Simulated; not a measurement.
# An interface of TaSi2 on Si, part 3 of 4

This session takes Si and sets out to strain TaSi2 to the base's plane, then build the interface, and read its line-up and energy.

DFT PBE, scalar-relativistic, plane waves, PAW.

## 4. Single point of the strained film

input.yaml reads:

```yaml
crystal:
  lattice:
    - [6.6994692723, 0.0, 0.0]
    - [0.0, 9.4744803055, -1.92e-08]
    - [0.0, 2.368620068, 4.1611295292]
  atoms:
    - { symbol: Ta, position: [0.1666666654, 0.25, 0.0] }
    - { symbol: Ta, position: [0.1666666654, 0.75, 0.0] }
    - { symbol: Ta, position: [0.8328849655, 0.25, 0.5] }
    - { symbol: Ta, position: [0.8328849655, 0.75, 0.5] }
    - { symbol: Ta, position: [0.5004483689, 0.5, 0.5] }
    - { symbol: Ta, position: [0.5004483689, 0.0, 0.5] }
    - { symbol: Si, position: [0.5003013461, 0.1595351539, 0.8411694445] }
    - { symbol: Si, position: [0.5003013461, 0.6595351539, 0.8411694445] }
    - { symbol: Si, position: [0.83303199, 0.0801198767, 0.1588305541] }
    - { symbol: Si, position: [0.83303199, 0.5801198767, 0.1588305541] }
    - { symbol: Si, position: [0.166666664, 0.0797301036, 0.6810795889] }
    - { symbol: Si, position: [0.166666664, 0.5797301036, 0.6810795889] }
    - { symbol: Si, position: [0.5003013461, 0.3404648461, 0.1588305555] }
    - { symbol: Si, position: [0.5003013461, 0.8404648461, 0.1588305555] }
    - { symbol: Si, position: [0.83303199, 0.4198801233, 0.8411694459] }
    - { symbol: Si, position: [0.83303199, 0.9198801233, 0.8411694459] }
    - { symbol: Si, position: [0.166666664, 0.4202698964, 0.3189204111] }
    - { symbol: Si, position: [0.166666664, 0.9202698964, 0.3189204111] }
basis:
  ecutwfc: 420
kpoints:
  mp_grid: { grid: [5, 4, 8] }
hamiltonian:
  xc: pbe
scf:
  occupations: { method: gaussian, width: 0.1 }
output:
  forces: true
  stress: true
  eigenvalues: true
```

Command:

```sh
dft run input.yaml --threads 8 --pin off --max-ram 28672MiB --backend cpu --events-out ev --progress --plain --runs-dir out
```

The log of the run, shortened:

```text
[...]
SCF converged after 7 iterations
Free energy (F): -67231.765298 eV
[...]
E sigma→0 (E₀):  -67231.749954 eV
Entropy (-TS):   -0.030688 eV (-1.705 meV/atom)
Fermi energy:    14.965613 eV
[...]
--- Forces (eV/Å), atoms counted from 1 ---
  atom   1  Ta     0.00000111     0.00000000     0.00000000
  atom   2  Ta     0.00000111     0.00000000     0.00000000
  atom   3  Ta    -0.00341672     0.00000000     0.00000000
[...]
  atom   5  Ta     0.00341577    -0.00000000     0.00000000
  atom   6  Ta     0.00341577    -0.00000000     0.00000000
  atom   7  Si     0.00153346    -0.00143865     0.00172893
  atom   8  Si     0.00153346    -0.00143865     0.00172893
[...]
--- Stress (GPa, compression-positive) ---
       -5.842812       0.000000       0.000000
        0.000000       4.154613      -0.000000
        0.000000      -0.000000      -0.024816
  P = ⅓ Tr σ = -0.5710 GPa (-5.710 kbar)
--- Band table (eV; the first three rows and the last of 54) ---
[...]
```

Wall time 7.9 s (8 threads of Intel Xeon 6975P-C (Granite Rapids), shared host); peak memory 1.7 GiB.

## 5. Building the stack

36 atoms of TaSi2 (100) lie on 24 atoms of Si (110), repeated as a superlattice. The planes that meet are Si and Si at one interface, Si and Ta at the other. The film is shifted by (0, 0) of the plane's vectors.

The stack as built. Its planes from the bottom up:

```csv
plane,atoms per cell,height over the lowest (Å)
1,Si6,0.00
2,Si6,1.93
3,Si6,3.87
4,Si6,5.80
5,Si4,8.08
6,Si2,8.75
7,Ta4,9.50
8,Si2,10.26
9,Si4,10.92
10,Ta2,11.58
11,Si4,12.24
12,Si2,12.91
13,Ta4,13.66
14,Si2,14.42
15,Si4,15.08
16,Ta2,15.74
```

## 6. Relaxing the stack

input.yaml reads:

```yaml
crystal:
  lattice:
    - [6.6994692723, 0.0, 0.0]
    - [0.0, 9.4744803055, 0.0]
    - [0.0, 0.0, 18.1432551403]
  atoms:
    - { symbol: Si, position: [-0.5, 0.25, 0.0275584506] }
    - { symbol: Si, position: [-0.1666666667, 0.9166666667, 0.0275584506] }
    - { symbol: Si, position: [0.1666666667, 0.5833333333, 0.0275584506] }
    - { symbol: Si, position: [-0.1666666667, 0.1666666667, 0.0275584506] }
    - { symbol: Si, position: [0.1666666667, 0.8333333333, 0.0275584506] }
    - { symbol: Si, position: [-0.5, 0.5, 0.0275584506] }
    - { symbol: Si, position: [-1.0, 0.25, 0.1341528946] }
    - { symbol: Si, position: [-0.6666666667, 0.9166666667, 0.1341528946] }
    - { symbol: Si, position: [-0.3333333333, 0.5833333333, 0.1341528946] }
    - { symbol: Si, position: [-0.6666666667, 0.1666666667, 0.1341528946] }
    - { symbol: Si, position: [-0.3333333333, 0.8333333333, 0.1341528946] }
    - { symbol: Si, position: [-1.0, 0.5, 0.1341528946] }
    - { symbol: Si, position: [-1.5, 0.25, 0.2407473386] }
    - { symbol: Si, position: [-1.1666666667, 0.9166666667, 0.2407473386] }
    - { symbol: Si, position: [-0.8333333333, 0.5833333333, 0.2407473386] }
    - { symbol: Si, position: [-1.1666666667, 0.1666666667, 0.2407473386] }
    - { symbol: Si, position: [-0.8333333333, 0.8333333333, 0.2407473386] }
    - { symbol: Si, position: [-1.5, 0.5, 0.2407473386] }
    - { symbol: Si, position: [-2.0, 0.25, 0.3473417825] }
    - { symbol: Si, position: [-1.6666666667, 0.9166666667, 0.3473417825] }
    - { symbol: Si, position: [-1.3333333333, 0.5833333333, 0.3473417825] }
    - { symbol: Si, position: [-1.6666666667, 0.1666666667, 0.3473417825] }
    - { symbol: Si, position: [-1.3333333333, 0.8333333333, 0.3473417825] }
    - { symbol: Si, position: [-2.0, 0.5, 0.3473417825] }
    - { symbol: Si, position: [-2.0, 0.5, 0.4730083172] }
    - { symbol: Si, position: [-2.0, 1.0, 0.4730083172] }
    - { symbol: Si, position: [-2.3327306438, 0.7603449697, 0.4730083175] }
    - { symbol: Si, position: [-2.3327306438, 1.2603449697, 0.4730083175] }
    - { symbol: Si, position: [-2.666365326, 0.8801724836, 0.5097246962] }
    - { symbol: Si, position: [-2.666365326, 1.3801724836, 0.5097246962] }
    - { symbol: Ta, position: [-2.0001470245, 0.7551724841, 0.5512550401] }
    - { symbol: Ta, position: [-2.0001470245, 1.2551724841, 0.5512550401] }
    - { symbol: Ta, position: [-2.332583621, 1.0051724841, 0.5512550401] }
    - { symbol: Ta, position: [-2.332583621, 0.5051724841, 0.5512550401] }
    - { symbol: Si, position: [-2.666365326, 0.6301724847, 0.592785384] }
    - { symbol: Si, position: [-2.666365326, 1.1301724847, 0.592785384] }
    - { symbol: Si, position: [-2.3327306438, 0.7499999986, 0.6295017627] }
    - { symbol: Si, position: [-2.3327306438, 1.2499999986, 0.6295017627] }
    - { symbol: Si, position: [-2.0, 1.0103449683, 0.629501763] }
    - { symbol: Si, position: [-2.0, 1.5103449683, 0.629501763] }
    - { symbol: Ta, position: [-2.6663653245, 0.8801724833, 0.6659293227] }
    - { symbol: Ta, position: [-2.6663653245, 1.3801724833, 0.6659293227] }
    - { symbol: Si, position: [-2.0, 0.7499999982, 0.7023568823] }
    - { symbol: Si, position: [-2.0, 1.2499999982, 0.7023568823] }
    - { symbol: Si, position: [-2.3327306438, 1.0103449679, 0.7023568827] }
    - { symbol: Si, position: [-2.3327306438, 1.5103449679, 0.7023568827] }
    - { symbol: Si, position: [-2.666365326, 1.1301724819, 0.7390732613] }
    - { symbol: Si, position: [-2.666365326, 1.6301724819, 0.7390732613] }
    - { symbol: Ta, position: [-2.0001470245, 1.0051724824, 0.7806036052] }
    - { symbol: Ta, position: [-2.0001470245, 1.5051724824, 0.7806036052] }
    - { symbol: Ta, position: [-2.332583621, 1.2551724824, 0.7806036052] }
    - { symbol: Ta, position: [-2.332583621, 0.7551724824, 0.7806036052] }
    - { symbol: Si, position: [-2.666365326, 0.8801724829, 0.8221339491] }
    - { symbol: Si, position: [-2.666365326, 1.3801724829, 0.8221339491] }
    - { symbol: Si, position: [-2.3327306438, 0.9999999968, 0.8588503278] }
    - { symbol: Si, position: [-2.3327306438, 1.4999999968, 0.8588503278] }
    - { symbol: Si, position: [-2.0, 1.2603449665, 0.8588503281] }
    - { symbol: Si, position: [-2.0, 1.7603449665, 0.8588503281] }
    - { symbol: Ta, position: [-2.6663653245, 1.1301724815, 0.8952778878] }
    - { symbol: Ta, position: [-2.6663653245, 1.6301724815, 0.8952778878] }
basis:
  ecutwfc: 420
kpoints:
  mp_grid: { grid: [5, 4, 2] }
hamiltonian:
  xc: pbe
scf:
  occupations: { method: gaussian, width: 0.1 }
output:
  forces: true
  stress: true
  eigenvalues: true
  populations: true
  write_density: true
  write_potential: true
  elf: true
  volumetric_format: npy
relax:
  adjacent_minimum: "off"
  f_tol: 0.02
  max_steps: 70
  cell: { fix: [a, b, gamma, alpha, beta], stress_tol: 0.15 }
```

Command:

```sh
dft run input.yaml --threads 8 --pin off --max-ram 28672MiB --backend cpu --events-out ev --progress --plain --runs-dir out
```

The log of the run:

```text
Warning: RAYON_NUM_THREADS=8 ignored (pool sized by the plan → 8); use --threads N
[... 9 set-up lines as earlier in the session ...]
Crystal: 60 atoms, lattice volume = 1151.625 Å³
Basis set: ecut = 420 eV, 22533 PW (Γ), exchange–correlation on 90×128×250 points (8 copies of the dense FFT grid, shifted against one another)
Bands: 234, of which v1, the nominal top of the filled ones, is band 174 counted from 1 (173 counted from 0)
Symmetry: 1 space group operations
Space group: P1 (ITA 1), of the structure as read, at distance tolerance 1.0e-4 Å
k-points: 22 of 40 (time reversal used)
[... 8 set-up lines as earlier in the session ...]
SCF iter   1: F=—  HF=-149701.858785 eV  |F-HF|=—  |Δ(HF+E_count)|=         —  Δρ=4.30e-3  dr2=7.41e-1  ethr=1.77e-3  ⟨swp⟩=7.7  Hψ=24450  notcnv=0  defer=82
preconditioner: auto → Kerker (q_TF=auto, 2.235 Å⁻¹)  [metal: Δε(μ)=0.006 eV  Ē_g=6.765 eV  σ=0.100 eV  W_gap=0.03  n_scr=218 (ndim 8)  ℏωp=17.4 eV  f_vac=0.002  D(μ)=24.78/eV (n_scr^D=142)]
SCF iter   2: F=—  HF=-149701.832509 eV  |F-HF|=—  |Δ(HF+E_count)|=   2.63e-2  Δρ=2.49e-3  dr2=3.48e-1  ethr=2.13e-4  ⟨swp⟩=1.0  Hψ=5940  notcnv=0  defer=120
SCF iter   3: F=—  HF=-149701.812495 eV  |F-HF|=—  |Δ(HF+E_count)|=   2.00e-2  Δρ=4.25e-4  dr2=2.79e-2  ethr=1.00e-4  ⟨swp⟩=2.0  Hψ=4440  notcnv=0  defer=120
SCF iter   4: F=—  HF=-149701.812292 eV  |F-HF|=—  |Δ(HF+E_count)|=   2.03e-4  Δρ=1.78e-4  dr2=8.55e-3  ethr=8.01e-6  ⟨swp⟩=2.0  Hψ=4416  notcnv=0  defer=120
SCF iter   5: F=—  HF=-149701.812134 eV  |F-HF|=—  |Δ(HF+E_count)|=   1.58e-4  Δρ=8.70e-5  dr2=8.89e-4  ethr=2.46e-6  ⟨swp⟩=1.4  Hψ=4128  notcnv=0  defer=120
SCF iter   6: F=—  HF=-149701.812094 eV  |F-HF|=—  |Δ(HF+E_count)|=   4.06e-5  Δρ=2.88e-5  dr2=4.95e-5  ethr=2.55e-7  ⟨swp⟩=2.0  Hψ=6598  notcnv=0  defer=120
SCF iter   7: F=—  HF=-149701.812064 eV  |F-HF|=—  |Δ(HF+E_count)|=   2.97e-5  Δρ=7.73e-6  dr2=5.03e-6  ethr=1.42e-8  ⟨swp⟩=2.5  Hψ=8027  notcnv=0  defer=132
SCF iter   8: F=—  HF=-149701.812064 eV  |F-HF|=—  |Δ(HF+E_count)|=   4.85e-8  Δρ=2.49e-6  dr2=2.01e-7  ethr=1.45e-9  ⟨swp⟩=2.0  Hψ=5968  notcnv=0  defer=132
SCF iter   9: F=-149701.812064 eV  HF=-149701.812064 eV  |F-HF|=2.51e-8  |Δ(HF+E_count)|=   4.57e-8  Δρ=8.85e-7  dr2=5.37e-8  ethr=2.87e-11  ⟨swp⟩=22.5  Hψ=43875  notcnv=0
SCF 1 converged in 9 iterations: F = -149701.812064 eV  dr2 = 5.37e-8
relax step   1: F+E_penalty+E_count = -149701.81206423 eV  Δ(F+E_penalty+E_count) = +0.000e0 eV  max|allowed force component| = 1.144e0 eV/Å  Δτ_max = 0.0000 Å  P = -3.705 GPa  Ω = 1151.625 Å³  fix = [a, b, alpha, beta, gamma]  reactions: a -4.537, b -1.811 GPa; alpha -0.204, beta -0.464, gamma +0.023 GPa/rad  (9 SCF iters, dr2 threshold 1.00e-7 eV, accepted)
[... from here on, the SCF cycles and remarks between the steps are left out, and one step in 5 is shown ...]
[... 129 lines left out ...]
    - { symbol: Si, position: [-2.0464957369743746, 0.9904910542220966, 0.45418174755298163] }
    - { symbol: Si, position: [-2.397466713336756, 0.7335264578077766, 0.4789902568949513] }
    - { symbol: Si, position: [-2.4096007816521436, 1.2320539825132664, 0.46201193686931485] }
    - { symbol: Si, position: [-2.7129292896260138, 0.8694310781983237, 0.4833376644334459] }
    - { symbol: Si, position: [-2.6968564036247282, 1.368814014517473, 0.5122289345489289] }
    - { symbol: Ta, position: [-2.032363343529123, 0.7545181802292074, 0.5540655929717093] }
    - { symbol: Ta, position: [-2.047167837395218, 1.247615553942034, 0.5337720749425761] }
    - { symbol: Ta, position: [-2.3670243806621, 0.9906283936717796, 0.5485590093531849] }
    - { symbol: Ta, position: [-2.3509217303499934, 0.48841883720625034, 0.5416992611084872] }
    - { symbol: Si, position: [-2.69705487751569, 0.6156986943655184, 0.5833382413105003] }
    - { symbol: Si, position: [-2.703114031855572, 1.1269810039617554, 0.5810855356282748] }
    - { symbol: Si, position: [-2.3644604710947164, 0.7390208371584757, 0.6332778443825192] }
    - { symbol: Si, position: [-2.3656820149214046, 1.2386164422899344, 0.6308681076028435] }
    - { symbol: Si, position: [-2.0345875965727367, 1.0086125456070847, 0.6293194684733806] }
    - { symbol: Si, position: [-2.0342648074645586, 1.5032893088792045, 0.6335522323725672] }
    - { symbol: Ta, position: [-2.7024982773670425, 0.8721736714685534, 0.6599843547270382] }
    - { symbol: Ta, position: [-2.6975407765857757, 1.3713510437008956, 0.6725658931833522] }
    - { symbol: Si, position: [-2.0296467375368437, 0.7460192740217597, 0.7110199501086858] }
    - { symbol: Si, position: [-2.032360182051886, 1.2432518710982519, 0.7079882502904139] }
    - { symbol: Si, position: [-2.370784171346582, 0.9994856597080424, 0.7098665373681483] }
    - { symbol: Si, position: [-2.3651798975601137, 1.4979121294780795, 0.7088340722885164] }
    - { symbol: Si, position: [-2.6978807194878316, 1.1193007414163174, 0.7451291471634219] }
    - { symbol: Si, position: [-2.7015476331066677, 1.6237839111319536, 0.7396307593087649] }
    - { symbol: Ta, position: [-2.0380631696346683, 1.0034837558569063, 0.7920662082997876] }
    - { symbol: Ta, position: [-2.0311188613113997, 1.4986843587744239, 0.7931712379621191] }
    - { symbol: Ta, position: [-2.364473046753987, 1.2424610653590646, 0.7947015840645851] }
    - { symbol: Ta, position: [-2.3702852880025804, 0.7436943466329212, 0.7924210414523939] }
    - { symbol: Si, position: [-2.697798246992598, 0.881766653562359, 0.8391041777847486] }
    - { symbol: Si, position: [-2.697066801933568, 1.3726664164843707, 0.845387339533829] }
    - { symbol: Si, position: [-2.36423386505986, 0.9917857366265747, 0.8853805013261462] }
    - { symbol: Si, position: [-2.359962345037466, 1.504638238939986, 0.8767564157310939] }
    - { symbol: Si, position: [-2.020426494392242, 1.2504181702665718, 0.8753453359476827] }
    - { symbol: Si, position: [-2.0323679382040907, 1.7487625641236264, 0.8715349191976158] }
    - { symbol: Ta, position: [-2.7016096440135864, 1.1148651588488219, 0.9128378610921811] }
    - { symbol: Ta, position: [-2.688136796977443, 1.6343456451754013, 0.8998495155681648] }
--- Löwdin populations: 60 sites ---
  site symbol       q [e]
     0     Si      4.0522
     1     Si      3.9796
     2     Si      3.9249
     3     Si      4.0187
     4     Si      4.0169
     5     Si      3.9835
     6     Si      3.9460
     7     Si      3.9559
     8     Si      3.9490
     9     Si      3.9607
    10     Si      3.9583
    11     Si      3.9588
    12     Si      3.9494
    13     Si      3.9584
    14     Si      3.9574
    15     Si      3.9464
    16     Si      3.9733
    17     Si      3.9549
    18     Si      4.0033
    19     Si      3.9394
    20     Si      3.9508
    21     Si      3.9585
    22     Si      3.9161
    23     Si      4.0051
    24     Si      3.9823
    25     Si      4.0654
    26     Si      3.9647
    27     Si      4.0741
    28     Si      4.0430
    29     Si      3.9786
    30     Ta     12.8257
    31     Ta     12.7322
    32     Ta     12.7852
    33     Ta     12.7635
    34     Si      3.8982
    35     Si      3.9607
    36     Si      3.9691
    37     Si      3.9699
    38     Si      3.9798
    39     Si      3.9389
    40     Ta     12.7801
    41     Ta     12.8719
    42     Si      3.9665
    43     Si      3.9783
    44     Si      3.9820
    45     Si      3.9740
    46     Si      3.9789
    47     Si      3.9765
    48     Ta     12.8023
    49     Ta     12.7900
    50     Ta     12.7346
    51     Ta     12.8388
    52     Si      3.9654
    53     Si      4.0217
    54     Si      4.0303
    55     Si      4.0220
    56     Si      4.0478
    57     Si      3.9980
    58     Ta     12.6727
    59     Ta     12.8219
  spilling = 0.010338 (of n_electrons = 348.000000)
```

It took 33 min on 8 threads of Intel Xeon 6975P-C (Granite Rapids), shared host; peak memory 11 GiB.

Step by step:

| step | E - E(step 1) (eV/cell) | largest force component (eV/Å) | pressure (GPa) | volume (Å³) |
| --- | --- | --- | --- | --- |
| 1 | 0.0000 | 1.1439 | -3.70 | 1151.62 |
| 2 | -2.7973 | 0.8079 | -1.40 | 1111.58 |
| 3 | -4.4603 | 0.5524 | -1.09 | 1091.00 |
| 4 | -5.4334 | 0.5167 | -0.67 | 1073.32 |
| 5 | -5.8808 | 0.4995 | -0.80 | 1069.64 |
| 6 | -6.0984 | 0.2243 | -0.92 | 1066.53 |
| 7 | -6.2363 | 0.2853 | -0.88 | 1064.66 |
| 8 | -6.3958 | 0.4158 | -0.95 | 1063.79 |
| 9 | -6.5605 | 0.2444 | -0.96 | 1062.92 |
| 10 | -6.5487 | 0.2710 | -1.12 | 1065.11 |
| 11 | -6.6111 | 0.1492 | -1.02 | 1063.51 |
| 12 | -6.5908 | 0.3726 | -0.90 | 1062.18 |
| 13 | -6.6228 | 0.1085 | -1.06 | 1063.99 |
| 14 | -6.6282 | 0.0447 | -1.03 | 1063.75 |
| 15 | -6.6301 | 0.0267 | -1.04 | 1063.90 |
| 16 | -6.6308 | 0.0209 | -1.06 | 1064.08 |
| 17 | -6.6244 | 0.0825 | -1.08 | 1065.33 |
| 18 | -6.6311 | 0.0070 | -1.08 | 1064.45 |
| 19 | -6.6233 | 0.0070 | -1.09 | 1064.45 |

Step 1 is the start. Step 19 repeats the geometry before it on a plane-wave basis chosen anew for that cell, so its energy need not be comparable with the rows above. Steps 10, 12, 17 were tried and not accepted.

|  | before | after | change |
| --- | --- | --- | --- |
| a (Å) | 6.699 | 6.699 | 0.0 % |
| b (Å) | 9.474 | 9.474 | 0.0 % |
| c (Å) | 18.143 | 16.770 | -7.6 % |
| volume (Å³/atom) | 19.19 | 17.74 | -7.6 % |
| shortest distance (Å) | 2.280 | 2.266 | -0.6 % |
| space group (0.01 Å) | P1 | P1 | same |

Plane-averaged electrostatic potential energy of an electron across the stack, counted from the Fermi level:

z (Å), V (eV) and a bar:
```
     0.00      -7.91 ###########
     0.28      -7.70 ###########
     0.56      -5.22 ##################
     1.12      -1.01 #############################
     1.40      -2.42 #########################
     1.68      -5.53 #################
     1.96      -8.00 ###########
     2.24      -7.99 ###########
     2.79      -2.43 #########################
     3.07      -1.13 #############################
     3.35      -2.72 #########################
     3.63      -6.19 ###############
     3.91      -8.59 #########
     4.47      -5.23 ##################
     4.75      -1.87 ###########################
     5.03      -0.92 #############################
     5.31      -2.86 ########################
     5.59      -6.20 ###############
     6.15      -7.76 ###########
     6.43      -4.80 ###################
     6.71      -1.68 ###########################
     6.99      -0.71 ##############################
     7.27      -2.29 ##########################
     7.83      -7.94 ###########
     8.11      -9.40 #######
     8.38      -9.98 #####
     8.66     -10.61 ####
     9.22     -11.94 
     9.50     -10.91 ###
     9.78      -9.33 #######
    10.06      -8.90 ########
    10.34      -9.48 #######
    10.90     -10.46 ####
    11.18      -9.94 #####
    11.46     -10.00 #####
    11.74     -10.47 ####
    12.02     -10.55 ####
    12.58      -9.20 #######
    12.86      -9.65 ######
    13.14     -10.56 ####
    13.42     -10.73 ###
    13.70     -10.01 #####
    14.25     -10.12 #####
    14.53     -11.05 ##
    14.81     -10.89 ###
    15.09      -9.15 #######
    15.37      -5.96 ################
    15.93      -1.96 ###########################
    16.21      -3.16 #######################
    16.49      -5.82 ################
```

Density in a lattice plane of the grid's cell (edges 9.47 and 16.77 Å, at 0.297 of the third edge), which holds Si and Ta.

Ten even steps from ' ' (0.02 e/Å³) to '@' (4.37 e/Å³):
```
  ==**          ..--        
..@@@@..        ##%%==      
    ..          ..--  ..    
                            
                            
        ::@@++        ..++::
        ::@@**        --@@%%
                        ..  
                            
                            
                            
                            
                            
                          ..
                            
                        ..  
                            
                            
                        ..  
                ..          
```
Columns run along the first of these edges and rows up along the second, over one cell in 14 and 20 even steps from the bottom left corner. Atoms in the plane (fractional): Si at (0.87, 0.48), Si at (0.37, 0.51), Si at (0.62, 0.58), Si at (0.13, 0.58), Ta at (0.87, 0.66), Ta at (0.37, 0.67), Si at (0.12, 0.75), Si at (0.62, 0.74), Si at (0.88, 0.84), Si at (0.37, 0.85), Ta at (0.11, 0.91), Ta at (0.63, 0.90).

ELF in the same plane.

Ten even steps from ' ' (0.02) to '@' (0.92):
```
::####::::..::--::==::%%%%%%
::**++--##**##--##..**++****
##..::--##--++**::++::%%::==
++####==++##**==**##==++++**
**----##--::--**----**----==
++##**##--##**==##++%%::##==
::****++==++##::##**==++::##
++++::##==----**==--%%::::..
++**==####++****++==**==****
++----==**==++**--::--##::++
==    ..==****--    --##++##
**====**==            ==@@@@
**%%**%%%%::  ....    ::##++
**++++**++    ==**++==++@@@@
--    ....  ..####++@@##==##
--..::--..    ++##++**##@@@@
####**%%**..  ......  ++@@%%
##%%++%%**  ..====..  ==%%++
==..----..  ==##**++--**@@@@
++....::..  --%%##**####--##
```
Columns run along the first of these edges and rows up along the second, over one cell in 14 and 20 even steps from the bottom left corner. Atoms in the plane (fractional): Si at (0.87, 0.48), Si at (0.37, 0.51), Si at (0.62, 0.58), Si at (0.13, 0.58), Ta at (0.87, 0.66), Ta at (0.37, 0.67), Si at (0.12, 0.75), Si at (0.62, 0.74), Si at (0.88, 0.84), Si at (0.37, 0.85), Ta at (0.11, 0.91), Ta at (0.63, 0.90).

Both are smooth fields of the valence electrons: close to the nuclei they are not physical.

Outside the cores ELF peaks at 0.96 on the Si–Si line, 1.2 Å from Si; 0.92 beside Si, off the lines to its neighbours, 0.9 Å from Si; 0.90 on the Si–Ta line, 0.9 Å from Si.

The plane's vectors are held, so a pressure remains.

## 7. Line-up and energies

```csv
quantity,value
distance across the interface (one of the two),1.43 Å
slope of the mean potential in base and film,"-0.067, -0.030 eV/Å"
"excess energy, both interfaces",3.66 J/m²
```

## 8. Building the stack

36 atoms of TaSi2 (100) lie on 24 atoms of Si (110), repeated as a superlattice. The planes that meet are Si and Si at one interface, Si and Ta at the other. The film is shifted by (0.5, 0.5) of the plane's vectors.

The stack as built. Its planes from the bottom up:

```csv
plane,atoms per cell,height over the lowest (Å)
1,Si6,0.00
2,Si6,1.93
3,Si6,3.87
4,Si6,5.80
5,Si4,7.78
6,Si2,8.45
7,Ta4,9.20
8,Si2,9.96
9,Si4,10.62
10,Ta2,11.28
11,Si4,11.94
12,Si2,12.61
13,Ta4,13.36
14,Si2,14.12
15,Si4,14.78
16,Ta2,15.44
```

[end of part 3 of 4]
